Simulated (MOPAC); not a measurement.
# MNDO run of C7H11N (SMILES N#CC1CCCCC1)

What is the adiabatic ionisation energy of C7H11N at MNDO? 

The calculation is run with MOPAC 23.2.5.

1 further run of the same task is left out (set aside as unsound or not needed).

**The experiment to reproduce.**

From CRC Handbook of Chemistry and Physics, for the gas at 298.15 K: heat of formation 1.1 kcal/mol.

The runs below are set against these values where they give the same quantity.

### Step 1. Starting point

The species is C7H11N (19 atoms), meant as a singlet with charge 0. SMILES: `N#CC1CCCCC1`. All atoms were displaced at random from a relaxed shape. The run starts from this shape.

Some bond lengths: N1–C2 1.133 Å, C2–C3 1.449 Å, C3–C4 1.521 Å, C4–C5 1.506 Å, C5–C6 1.548 Å, C6–C7 1.534 Å, C3–C8 1.557 Å, C7–C8 1.512 Å, C3–H9 1.108 Å, C4–H10 1.091 Å, C4–H11 1.095 Å, C5–H12 1.107 Å, C5–H13 1.109 Å, C6–H14 1.103 Å, C6–H15 1.086 Å, C7–H16 1.123 Å. Some angles: N1–C2–C3 179.9°, C2–C3–C4 111.4°, C2–C3–C8 111.0°, C4–C3–C8 110.3°, C3–C4–C5 110.6°, C4–C5–C6 111.1°, C5–C6–C7 109.3°, C6–C7–C8 110.8°, C3–C8–C7 109.9°, C2–C3–H9 107.3°.

### Step 2. A structure relaxation at MNDO

job.mop reads:

```
MNDO GNORM=0.02 CYCLES=300 DISP PRECISE GRADIENTS AUX(PRECISION=6) T=10M THREADS=1
C7H11N charge 0
N#CC1CCCCC1
N     -1.348371 +1     2.470790 +1     1.281314 +1
C     -0.868829 +1     1.444943 +1     1.302148 +1
C     -0.255023 +1     0.132871 +1     1.327604 +1
C      1.185349 +1     0.185582 +1     0.841257 +1
C      1.237569 +1     0.555717 +1    -0.617608 +1
C      0.436257 +1    -0.452490 +1    -1.476577 +1
C     -1.015696 +1    -0.498062 +1    -0.982514 +1
C     -1.074286 +1    -0.883540 +1     0.478571 +1
H     -0.270084 +1    -0.216628 +1     2.378601 +1
H      1.653013 +1    -0.790851 +1     0.975155 +1
H      1.736355 +1     0.919726 +1     1.437390 +1
H      2.287233 +1     0.593882 +1    -0.967798 +1
H      0.835510 +1     1.578422 +1    -0.769484 +1
H      0.886322 +1    -1.453015 +1    -1.365992 +1
H      0.463438 +1    -0.155659 +1    -2.520680 +1
H     -1.458275 +1     0.522649 +1    -1.132185 +1
H     -1.572206 +1    -1.203543 +1    -1.580971 +1
H     -2.132707 +1    -0.874357 +1     0.806692 +1
H     -0.691852 +1    -1.865242 +1     0.614711 +1
```

Started as:

```sh
mopac job.mop
```

job.out:

```text
MOPAC v23.2.5
MNDO CALCULATION RESULTS
[...]
 *  GNORM      - EXIT WHEN GRADIENT NORM DROPS BELOW 0.020
[...]
           Empirical Formula: C7 H11 N  =    19 atoms
      MOLECULAR POINT GROUP   :   Cs
[...]
 CYCLE:     1 TIME:   0.008 TIME LEFT: 10.00M  GRAD.:   168.947 HEAT:  14.11467
[...]
 CYCLE:    61 TIME:   0.008 TIME LEFT: 10.00M  GRAD.:     0.020 HEAT:  2.196923
[...]
     SCF FIELD WAS ACHIEVED
[...]
                              SUM =          2.19692 KCAL/MOL = FINAL HEAT OF FORMATION
          TOTAL ENERGY            =      -1258.57072 EV
          ELECTRONIC ENERGY       =      -5928.58919 EV
          CORE-CORE REPULSION     =       4670.01847 EV
          COSMO AREA              =        156.58 SQUARE ANGSTROMS
          COSMO VOLUME            =        156.87 CUBIC ANGSTROMS
          GRADIENT NORM           =          0.01996          =       0.00458 PER ATOM
          IONIZATION POTENTIAL    =         11.997344 EV
          HOMO LUMO ENERGIES (EV) =        -11.997  1.675
          NO. OF FILLED LEVELS    =         22
          MOLECULAR WEIGHT        =        109.1706         POINT GROUP:  Cs
[...]
                             CARTESIAN COORDINATES
   1    N       -1.419521115     2.527516488     1.577644156
   2    C       -0.917397683     1.487366287     1.451013297
   3    C       -0.287811049     0.173206734     1.320534943
   4    C        1.179809146     0.275516011     0.821253491
   5    C        1.331953703     0.469755268    -0.697127448
   6    C        0.468809022    -0.480963456    -1.543763525
   7    C       -0.987524175    -0.603617451    -1.064490925
   8    C       -1.136713372    -0.797608895     0.454206761
   9    H       -0.251945992    -0.258211977     2.355817496
  10    H        1.714642905    -0.652693692     1.128557560
  11    H        1.698090113     1.107677232     1.348173173
  12    H        2.402399339     0.323333670    -0.968347599
  13    H        1.094990204     1.524731568    -0.964584011
[...]
              NET ATOMIC CHARGES AND DIPOLE CONTRIBUTIONS
  ATOM NO.   TYPE          CHARGE      No. of ELECS.   s-Pop       p-Pop
    1          N          -0.084365        5.0844     1.82101     3.26336
    2          C          -0.097356        4.0974     1.27773     2.81963
    3          C           0.066643        3.9334     1.18796     2.74540
    4          C          -0.001203        4.0012     1.22132     2.77988
    5          C          -0.013891        4.0139     1.21926     2.79463
    6          C          -0.011712        4.0117     1.21914     2.79257
    7          C          -0.013899        4.0139     1.21926     2.79464
    8          C          -0.001216        4.0012     1.22132     2.77989
    9          H           0.034782        0.9652     0.96522
   10          H           0.011796        0.9882     0.98820
   11          H           0.016110        0.9839     0.98389
   12          H           0.011161        0.9888     0.98884
[...]
 DIPOLE           X         Y         Z       TOTAL
 POINT-CHG.     0.907    -1.781    -0.514     2.064
 HYBRID         0.305    -0.664     0.019     0.730
 SUM            1.211    -2.445    -0.495     2.773
[...]
 * JOB ENDED NORMALLY *
[...]
```

Run time: 0.28 s. Hardware: 1 thread of Arm Neoverse V1, shared host.

Step by step:

| step | energy from the first frame kept (eV) | largest force (eV/Å) |
| --- | --- | --- |
| 0 | 0.0000 | 4.5696 |
| 3 | -0.2803 | 1.1157 |
| 6 | -0.3460 | 1.2074 |
| 9 | -0.3930 | 0.9425 |
| 12 | -0.4242 | 0.4411 |
| 15 | -0.4554 | 1.0525 |
| 18 | -0.5034 | 0.3796 |
| 21 | -0.5112 | 0.1599 |
| 24 | -0.5139 | 0.1121 |
| 27 | -0.5152 | 0.0587 |
| 30 | -0.5159 | 0.0313 |
| 33 | -0.5162 | 0.0136 |
| 36 | -0.5163 | 0.0150 |
| 39 | -0.5165 | 0.0110 |
| 42 | -0.5166 | 0.0142 |
| 45 | -0.5168 | 0.0071 |
| 48 | -0.5168 | 0.0032 |
| 51 | -0.5168 | 0.0030 |
| 54 | -0.5168 | 0.0015 |
| 57 | -0.5168 | 0.0009 |
| 60 | -0.5168 | 0.0004 |

After the run. Some bond lengths: N1–C2 1.162 Å, C2–C3 1.463 Å, C3–C4 1.554 Å, C4–C5 1.538 Å, C5–C6 1.538 Å, C6–C7 1.538 Å, C3–C8 1.554 Å, C7–C8 1.538 Å, C3–H9 1.122 Å, C4–H10 1.114 Å, C4–H11 1.113 Å, C5–H12 1.114 Å, C5–H13 1.114 Å, C6–H14 1.114 Å, C6–H15 1.114 Å, C7–H16 1.114 Å. Some angles: N1–C2–C3 178.8°, C2–C3–C4 112.1°, C2–C3–C8 112.1°, C4–C3–C8 112.2°, C3–C4–C5 114.8°, C4–C5–C6 114.2°, C5–C6–C7 114.2°, C6–C7–C8 114.2°, C3–C8–C7 114.8°, C2–C3–H9 106.1°.

### Step 3. The doublet cation: a geometry optimisation at MNDO

run.mop reads:

```
GNORM=0.05 CYCLES=300 DISP CHARGE=1 MNDO AUX(PRECISION=6) THREADS=1


N     -1.419521 1     2.527516 1     1.577644 1
C     -0.917398 1     1.487366 1     1.451013 1
C     -0.287811 1     0.173207 1     1.320535 1
C      1.179809 1     0.275516 1     0.821253 1
C      1.331954 1     0.469755 1    -0.697127 1
C      0.468809 1    -0.480963 1    -1.543764 1
C     -0.987524 1    -0.603617 1    -1.064491 1
C     -1.136713 1    -0.797609 1     0.454207 1
H     -0.251946 1    -0.258212 1     2.355817 1
H      1.714643 1    -0.652694 1     1.128558 1
H      1.698090 1     1.107677 1     1.348173 1
H      2.402399 1     0.323334 1    -0.968348 1
H      1.094990 1     1.524732 1    -0.964584 1
H      0.938894 1    -1.491174 1    -1.560584 1
H      0.472858 1    -0.128039 1    -2.599937 1
H     -1.561444 1     0.295700 1    -1.384659 1
H     -1.466298 1    -1.466374 1    -1.581468 1
H     -2.211113 1    -0.703836 1     0.729199 1
H     -0.849057 1    -1.840565 1     0.721696 1
```

Started as:

```sh
mopac run.mop
```

run.out, cut to the lines that bear on the results:

```text
MOPAC v23.2.5
MNDO CALCULATION RESULTS
[...]
 *  GNORM      - EXIT WHEN GRADIENT NORM DROPS BELOW 0.050
[...]
           Empirical Formula: C7 H11 N  =    19 atoms
      MOLECULAR POINT GROUP   :   Cs
[...]
 CYCLE:     1 TIME:   0.031 TIME LEFT:  2.00D  GRAD.:   137.794 HEAT:  271.7711
[...]
 CYCLE:    73 TIME:   0.008 TIME LEFT:  2.00D  GRAD.:     0.047 HEAT:  262.2648
[...]
     SCF FIELD WAS ACHIEVED
[...]
                              SUM =        262.26477 KCAL/MOL = FINAL HEAT OF FORMATION
          TOTAL ENERGY            =      -1247.29311 EV
          ELECTRONIC ENERGY       =      -5885.11881 EV
          CORE-CORE REPULSION     =       4637.82570 EV
          COSMO AREA              =        158.06 SQUARE ANGSTROMS
          COSMO VOLUME            =        159.63 CUBIC ANGSTROMS
          GRADIENT NORM           =          0.04675          =       0.01073 PER ATOM
          IONIZATION POTENTIAL    =         16.493762 EV
          ALPHA SOMO LUMO (EV)    =        -16.494 -5.521
          BETA  SOMO LUMO (EV)    =        -16.770 -9.424
          NO. OF ALPHA ELECTRONS  =         22
          NO. OF BETA  ELECTRONS  =         21
          MOLECULAR WEIGHT        =        109.1706         POINT GROUP:  Cs
[...]
                             CARTESIAN COORDINATES
[...]
              NET ATOMIC CHARGES AND DIPOLE CONTRIBUTIONS
  ATOM NO.   TYPE          CHARGE      No. of ELECS.   s-Pop       p-Pop
    1          N           0.051327        4.9487     1.82383     3.12485
    2          C          -0.175165        4.1752     1.26285     2.91232
    3          C           0.041985        3.9580     1.18664     2.77137
    4          C           0.133333        3.8667     1.29795     2.56871
    5          C           0.145640        3.8544     1.29640     2.55796
    6          C          -0.075031        4.0750     1.22542     2.84961
    7          C          -0.022209        4.0222     1.22281     2.79940
    8          C          -0.010154        4.0102     1.22677     2.78338
    9          H           0.124232        0.8758     0.87577
   10          H           0.093297        0.9067     0.90670
   11          H           0.100199        0.8998     0.89980
   12          H           0.091426        0.9086     0.90857
[...]
                    (S**2)  =    0.754951
[...]
 * JOB ENDED NORMALLY *
[...]
```

Wall time 0.46 s (1 thread of Arm Neoverse V1, shared host).

The path in brief:

| step | energy from the first frame kept (eV) | largest force (eV/Å) |
| --- | --- | --- |
| 0 | 0.0000 | 2.7030 |
| 3 | -0.2716 | 0.4949 |
| 6 | -0.3017 | 0.2027 |
| 9 | -0.3055 | 0.1978 |
| 12 | -0.3078 | 0.0968 |
| 15 | -0.3142 | 0.2350 |
| 18 | -0.3214 | 0.1977 |
| 21 | -0.3352 | 0.1424 |
| 24 | -0.3655 | 0.3232 |
| 27 | -0.3947 | 0.4739 |
| 30 | -0.4061 | 0.3186 |
| 33 | -0.4100 | 0.0646 |
| 36 | -0.4110 | 0.0597 |
| 39 | -0.4115 | 0.0257 |
| 42 | -0.4119 | 0.0316 |
| 45 | -0.4121 | 0.0198 |
| 48 | -0.4122 | 0.0163 |
| 51 | -0.4122 | 0.0039 |
| 54 | -0.4122 | 0.0028 |
| 57 | -0.4122 | 0.0025 |
| 60 | -0.4122 | 0.0025 |
| 63 | -0.4122 | 0.0037 |
| 66 | -0.4122 | 0.0023 |
| 69 | -0.4122 | 0.0017 |
| 72 | -0.4122 | 0.0008 |

After the run. Some bond lengths: N1–C2 1.162 Å, C2–C3 1.457 Å, C3–C4 1.516 Å, C5–C6 1.501 Å, C6–C7 1.539 Å, C3–C8 1.558 Å, C7–C8 1.542 Å, C3–H9 1.136 Å, C4–H10 1.105 Å, C4–H11 1.104 Å, C5–H12 1.104 Å, C5–H13 1.105 Å, C6–H14 1.114 Å, C6–H15 1.128 Å, C7–H16 1.113 Å, C7–H17 1.114 Å. Some angles: N1–C2–C3 178.6°, C2–C3–C4 112.8°, C2–C3–C8 112.9°, C4–C3–C8 114.3°, C5–C6–C7 116.6°, C6–C7–C8 113.7°, C3–C8–C7 114.3°, C2–C3–H9 107.1°, C4–C3–H9 102.8°, C8–C3–H9 105.9°. A long bond or contact: C4–C5 1.847 Å.

### Step 4. Summary of results

At MNDO:

```
                                                               quantity           value
                                   run 1, MNDO: total energy at the end    -46.25162 Eh
                                             run 1, MNDO: dipole moment          2.77 D
                                               run 1, MNDO: HOMO energy       -12.00 eV
                                               run 1, MNDO: LUMO energy         1.68 eV
                                             run 1, MNDO: HOMO–LUMO gap        13.67 eV
                                         run 1, MNDO: heat of formation    2.2 kcal/mol
                                doublet cation: total energy at the end    -45.83718 Eh
                             doublet cation: HOMO energy (over α and β)       -16.49 eV
                             doublet cation: LUMO energy (over α and β)        -9.42 eV
                                      doublet cation: heat of formation  262.3 kcal/mol
                                                   doublet cation: ⟨S²⟩           0.755
adiabatic ionisation energy (to the doublet cation, no zero-point term)       11.278 eV
```

**Reading.** The adiabatic ionisation energy (to the doublet cation, no zero-point term) is 11.28 eV (1088 kJ/mol). The optimisation (run 1, MNDO) took 60 steps and changed the energy by -0.517 eV. The measured heat of formation at 298 K is 1.1 kcal/mol (CRC Handbook of Chemistry and Physics); the method is off by +1.0 kcal/mol. The optimisation (doublet cation) took 72 steps and changed the energy by -0.412 eV.
